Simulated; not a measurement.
# C₃H₅Ga: single points with varied inputs

Aim: run C₃H₅Ga under a spread of inputs, and see what each costs and gives.

Computed with an electronic-structure code, Gaussian basis. Level: the settings change from run to run.

### Step 1. The molecule

The geometry comes from an earlier relaxation with PBE0-D4 in a triple-zeta def2 set; it is a stationary point, not always the lowest conformer.

SMILES `C=[C]1[CH2][GaH]1`, 9 atoms, charge 0, spin multiplicity 1.

Atoms are counted from 1 here; the program's logs count them from 0.

Bond lengths: C1–C2 1.327 Å, C1–H5 1.091 Å, C1–H6 1.085 Å, C2–C3 1.508 Å, C2–Ga4 1.902 Å, C3–Ga4 1.982 Å, C3–H7 1.094 Å, C3–H8 1.090 Å, Ga4–H9 1.538 Å. Angles: C2–C1–H5 121.4°, C2–C1–H6 121.8°, H5–C1–H6 116.7°, C1–C2–C3 132.2°, C1–C2–Ga4 146.3°, C3–C2–Ga4 70.0°, C2–C3–Ga4 64.4°, C2–C3–H7 113.7°, C2–C3–H8 119.8°, Ga4–C3–H7 107.3°, Ga4–C3–H8 132.2°, H7–C3–H8 111.5°, C2–Ga4–C3 45.6°, C2–Ga4–H9 160.8°, C3–Ga4–H9 153.5°.

### Step 2. wB97M-V/aug-cc-pVTZ

Set apart from the defaults: multiplicity 3, restricted open-shell orbitals, the search for lower states set to off.

in.yaml

```yaml
crystal:
  periodic: [false, false, false]
  atoms:
    - {symbol: C, position_ang: [-0.182269, 1.168368, -1.119466]}
    - {symbol: C, position_ang: [0.079169, 0.429886, -0.048728]}
    - {symbol: C, position_ang: [0.607941, -0.973289, 0.110191]}
    - {symbol: Ga, position_ang: [-0.611233, -0.350339, 1.542899]}
    - {symbol: H, position_ang: [0.164912, 0.874676, -2.111249]}
    - {symbol: H, position_ang: [-0.737472, 2.098001, -1.051960]}
    - {symbol: H, position_ang: [1.614579, -1.019075, 0.536071]}
    - {symbol: H, position_ang: [0.481515, -1.695028, -0.697403]}
    - {symbol: H, position_ang: [-1.417152, -0.533210, 2.839655]}
basis:
  gaussian: {orbitals: aug-cc-pVTZ}
magnetization: {spin_polarized: false, initial_magnetization: 2}
hamiltonian: {xc: {name: wB97M-V}}
scf: {lower_state_search: off}
```

Launch:

```bash
$ dft run in.yaml --threads 2 --pin off --events-out ev --progress --plain --max-ram 4352MiB
```

Standard output, cut to the lines that bear on the results:

```text
Functional definition: wB97M-V
  name "wB97M-V"
  cite "Mardirossian & Head-Gordon, J. Chem. Phys. 144, 214110 (2016) doi:10.1063/1.4952647"
  cite "Becke, J. Chem. Phys. 107, 8554 (1997) doi:10.1063/1.475007"
  cite "Vydrov & Van Voorhis, J. Chem. Phys. 133, 244103 (2010) doi:10.1063/1.3521275"
  # Of w^i u^j: cxij and so on, Table III.
[...]
  gx(w, u) = 1 - cx + cx01*u + cx10*w
  gss(w, u) = css00 + css04*u^4 + css10*w + css20*w^2 + css43*w^4*u^3
  gos(w, u) = cos00 + cos10*w + (cos20 + cos21*u)*w^2 + (cos60 + cos61*u)*w^6
[...]
      + integral(e_c_pw_mod_opposite_spin*gos(b97_w_opposite, b97_u_opposite)) + vv10(b, c)
[...]
1378 factors; their error is unknown
516 factors; integrals over basis functions are off by at most 1.9e-5 eV
[...]
mean field -55562.44410759 eV, -2041.8821593767 hartree, gradient 3.5e-6 eV, S^2 2.000000; 0 other end points of the search recorded, 0 dependent functions left out
reference -55562.44419766 eV, -2041.8821626867 hartree; 28, 26 occupied and 284, 286 virtual orbitals, 1378 factors
Total energy: -55562.44419766 eV, -2041.8821626867 hartree
Checks for a lower state left out: stability, starts, cluster_reference, orbital_swaps, neighbouring_geometries, increment
```

It took 44 s on 2 threads of Arm Neoverse V1, shared host; peak memory 0.99 GiB.

### Step 3. wPBEh/def2-SVP

Options: multiplicity 3, relativity set to scalar, high accuracy.

in.yaml, as its differences from that of step 2:

```diff
@@ -13,5 +13,6 @@
 basis:
-  gaussian: {orbitals: aug-cc-pVTZ}
-magnetization: {spin_polarized: false, initial_magnetization: 2}
-hamiltonian: {xc: {name: wB97M-V}}
-scf: {lower_state_search: off}
+  gaussian: {orbitals: def2-SVP}
+magnetization: {spin_polarized: true, initial_magnetization: 2}
+hamiltonian: {xc: {name: wPBEh}, pseudopotentials: {relativity: scalar}}
+accuracy: high
+output: {forces: true}
```

Launched as before.

Standard output, cut to the lines that bear on the results:

```text
Functional definition: wPBEh
  name "wPBEh"
  cite "Heyd, Scuseria & Ernzerhof, J. Chem. Phys. 118, 8207 (2003) doi:10.1063/1.1564060"
  cite "Krukau, Vydrov, Izmaylov & Scuseria, J. Chem. Phys. 125, 224106 (2006) doi:10.1063/1.2404663"
  cite "Heyd & Scuseria, J. Chem. Phys. 120, 7274 (2004) doi:10.1063/1.1668634"
  cite "Ernzerhof & Perdew, J. Chem. Phys. 109, 3313 (1998) doi:10.1063/1.476928"
  cite "Perdew, Burke & Ernzerhof, Phys. Rev. Lett. 77, 3865 (1996) doi:10.1103/PhysRevLett.77.3865"
  parent pbe
[...]
2223 factors; integrals over basis functions are off by at most 2.3e-8 eV
104 factors; integrals over basis functions are off by at most 1.7e-9 eV
[...]
mean field -55956.09067007 eV, -2056.3484037247 hartree, gradient 6.7e-8 eV, S^2 2.020755; 2 other end points of the search recorded, 0 dependent functions left out
[...]
Total energy: -55956.09067390 eV, -2056.3484038652 hartree
Relativity: scalar
Atom 0 at    -0.182269     1.168368    -1.119466 Å, force    -0.398711     1.191501    -0.811078 eV/Å
Atom 1 at     0.079169     0.429886    -0.048728 Å, force     1.185930    -3.503333     0.095399 eV/Å
Atom 2 at     0.607941    -0.973289     0.110191 Å, force     1.046834     2.325741    -1.576887 eV/Å
Atom 3 at    -0.611233    -0.350339     1.542899 Å, force    -1.466993     0.322355     2.350817 eV/Å
Atom 4 at     0.164912     0.874676    -2.111249 Å, force     0.521258     0.113377    -0.052551 eV/Å
Atom 5 at    -0.737472     2.098001    -1.051960 Å, force    -0.399947     0.147416    -0.078759 eV/Å
Atom 6 at     1.614579    -1.019075     0.536071 Å, force     0.061352    -0.109685     0.330646 eV/Å
Atom 7 at     0.481515    -1.695028    -0.697403 Å, force    -0.741207    -0.473114    -0.028378 eV/Å
Atom 8 at    -1.417152    -0.533210     2.839655 Å, force     0.191485    -0.014259    -0.229209 eV/Å
Dipole moment:     0.097706    -0.134416    -0.213064 e Å
```

Wall time 16 s (2 threads of Arm Neoverse V1, shared host); peak memory 0.62 GiB.

Largest force 3.700 eV/Å, dipole 1.30 D, ⟨S²⟩ 2.021.

### Step 4. r2SCAN50/def2-SVPD

in.yaml, as its differences from that of step 3:

```diff
@@ -13,6 +13,4 @@
 basis:
-  gaussian: {orbitals: def2-SVP}
-magnetization: {spin_polarized: true, initial_magnetization: 2}
-hamiltonian: {xc: {name: wPBEh}, pseudopotentials: {relativity: scalar}}
-accuracy: high
+  gaussian: {orbitals: def2-SVPD}
+hamiltonian: {xc: {name: r2SCAN50}}
 output: {forces: true}
```

Same command.

Standard output, cut to the lines that bear on the results:

```text
Functional definition: r2SCAN50
  name "r2SCAN50"
  cite "Bursch, Neugebauer, Ehlert & Grimme, J. Chem. Phys. 156, 134105 (2022) doi:10.1063/5.0086040"
  cite "Furness, Kaplan, Ning, Perdew & Sun, J. Phys. Chem. Lett. 11, 8208 (2020) doi:10.1021/acs.jpclett.0c02405"
  cite "Furness, Kaplan, Ning, Perdew & Sun, J. Phys. Chem. Lett. 11, 9248 (2020) doi:10.1021/acs.jpclett.0c03077"
  parent r2scan
[...]
1363 factors; integrals over basis functions are off by at most 1.4e-3 eV
[...]
mean field -55554.29693692 eV, -2041.5827563770 hartree, gradient 4.6e-5 eV, S^2 0.000000; 0 other end points of the search recorded, 0 dependent functions left out
[...]
reference -55554.29694541 eV, -2041.5827566887 hartree; 27, 27 occupied and 111, 111 virtual orbitals, 1363 factors
Total energy: -55554.29694541 eV, -2041.5827566887 hartree
Atom 0 at    -0.182269     1.168368    -1.119466 Å, force     0.030029    -0.037834     0.006678 eV/Å
Atom 1 at     0.079169     0.429886    -0.048728 Å, force    -0.046028    -0.127079     0.082227 eV/Å
Atom 2 at     0.607941    -0.973289     0.110191 Å, force    -0.168070     0.146034     0.156174 eV/Å
Atom 3 at    -0.611233    -0.350339     1.542899 Å, force     0.092741    -0.047658    -0.158567 eV/Å
Atom 4 at     0.164912     0.874676    -2.111249 Å, force    -0.001995     0.013591     0.066253 eV/Å
Atom 5 at    -0.737472     2.098001    -1.051960 Å, force     0.015221    -0.042473     0.013545 eV/Å
Atom 6 at     1.614579    -1.019075     0.536071 Å, force    -0.009576     0.027278    -0.039819 eV/Å
Atom 7 at     0.481515    -1.695028    -0.697403 Å, force    -0.010683     0.029600     0.026315 eV/Å
Atom 8 at    -1.417152    -0.533210     2.839655 Å, force     0.098361     0.038541    -0.152806 eV/Å
Dipole moment:    -0.143889    -0.091841     0.234044 e Å
```

It took 7 s on 2 threads of Arm Neoverse V1, shared host.

Largest force 0.272 eV/Å, dipole 1.39 D.

### Step 5. wB97X/cc-pVTZ-DK

Set apart from the defaults: multiplicity 3.

in.yaml, as its differences from that of step 4:

```diff
@@ -13,4 +13,5 @@
 basis:
-  gaussian: {orbitals: def2-SVPD}
-hamiltonian: {xc: {name: r2SCAN50}}
+  gaussian: {orbitals: cc-pVTZ-DK}
+magnetization: {spin_polarized: true, initial_magnetization: 2}
+hamiltonian: {xc: {name: wB97X}}
 output: {forces: true}
```

Launched as before.

Standard output, cut to the lines that bear on the results:

```text
Functional definition: wB97X
  name "wB97X"
  cite "Chai & Head-Gordon, J. Chem. Phys. 128, 084106 (2008) doi:10.1063/1.2834918"
  cite "Becke, J. Chem. Phys. 107, 8554 (1997) doi:10.1063/1.475007"
[...]
  # The coefficients of nought are those of the uniform gas.
[...]
      + exact_x_lr(omega)
[...]
      + integral(e_c_pw_opposite_spin*poly(b97_u_opposite, 1, cos1, cos2, cos3, cos4))
1191 factors; their error is unknown
303 factors; integrals over basis functions are off by at most 8.3e-6 eV
[...]
mean field -56085.64337354 eV, -2061.1093777632 hartree, gradient 4.4e-5 eV, S^2 2.023793; 4 other end points of the search recorded, 0 dependent functions left out
[...]
reference -56085.64335191 eV, -2061.1093769683 hartree; 28, 26 occupied and 175, 177 virtual orbitals, 1191 factors
Total energy: -56085.64335191 eV, -2061.1093769683 hartree
Relativity: scalar
Atom 0 at    -0.182269     1.168368    -1.119466 Å, force    -0.355170     1.063129    -0.700807 eV/Å
Atom 1 at     0.079169     0.429886    -0.048728 Å, force     0.972162    -3.230416    -0.135143 eV/Å
Atom 2 at     0.607941    -0.973289     0.110191 Å, force     1.367024     2.033483    -1.696380 eV/Å
Atom 3 at    -0.611233    -0.350339     1.542899 Å, force    -1.487703     0.349645     2.237676 eV/Å
Atom 4 at     0.164912     0.874676    -2.111249 Å, force     0.386705     0.201354     0.325656 eV/Å
Atom 5 at    -0.737472     2.098001    -1.051960 Å, force    -0.171639    -0.212706    -0.079738 eV/Å
Atom 6 at     1.614579    -1.019075     0.536071 Å, force    -0.312706    -0.070933     0.169209 eV/Å
Atom 7 at     0.481515    -1.695028    -0.697403 Å, force    -0.723849    -0.154740     0.292706 eV/Å
Atom 8 at    -1.417152    -0.533210     2.839655 Å, force     0.325176     0.021183    -0.413178 eV/Å
Dipole moment:     0.095371    -0.144824    -0.197894 e Å
```

Wall time 66 s (2 threads of Arm Neoverse V1, shared host); peak memory 1.1 GiB.

Largest force 3.376 eV/Å, dipole 1.26 D, ⟨S²⟩ 2.024.

### Step 6. wB97/ANO-RCC-VTZP

Options: multiplicity 3, atoms shaken by 0.08 Å, density fitting with def2-universal-jkfit.

in.yaml

```yaml
crystal:
  periodic: [false, false, false]
  atoms:
    - {symbol: C, position_ang: [-0.030899, 1.178416, -1.116568]}
    - {symbol: C, position_ang: [0.219042, 0.466695, 0.003464]}
    - {symbol: C, position_ang: [0.772606, -0.894192, -0.016520]}
    - {symbol: Ga, position_ang: [-0.560813, -0.299957, 1.603823]}
    - {symbol: H, position_ang: [-0.165910, 0.871584, -2.178583]}
    - {symbol: H, position_ang: [-0.641992, 2.056883, -1.049785]}
    - {symbol: H, position_ang: [1.608054, -1.053163, 0.611939]}
    - {symbol: H, position_ang: [0.652604, -1.756149, -0.634965]}
    - {symbol: H, position_ang: [-1.499947, -0.462662, 2.838927]}
basis:
  gaussian: {orbitals: ANO-RCC-VTZP, fitting: {mean_field: def2-universal-jkfit}}
magnetization: {spin_polarized: true, initial_magnetization: 2}
hamiltonian: {xc: {name: wB97}}
```

Launched as before.

Standard output, cut to the lines that bear on the results:

```text
Functional definition: wB97
  name "wB97"
  cite "Chai & Head-Gordon, J. Chem. Phys. 128, 084106 (2008) doi:10.1063/1.2834918"
  cite "Becke, J. Chem. Phys. 107, 8554 (1997) doi:10.1063/1.475007"
[...]
  # The coefficients of nought are those of the uniform gas.
[...]
      + integral(e_c_pw_opposite_spin*poly(b97_u_opposite, 1, cos1, cos2, cos3, cos4))
581 factors; integrals over basis functions are off by at most 5.6e-1 eV
581 factors; integrals over basis functions are off by at most 7.3e-4 eV
[...]
mean field -56089.25073739 eV, -2061.2419459395 hartree, gradient 1.4e-5 eV, S^2 2.062017; 4 other end points of the search recorded, 0 dependent functions left out
reference -56089.25072897 eV, -2061.2419456302 hartree; 28, 26 occupied and 175, 177 virtual orbitals, 581 factors
Total energy: -56089.25072897 eV, -2061.2419456302 hartree
Relativity: scalar
```

Run time: 53 s. Hardware: 2 threads of Arm Neoverse V1, shared host; peak memory 0.7 GiB.

⟨S²⟩ 2.062.

(Part 1 of 2 ends here.)
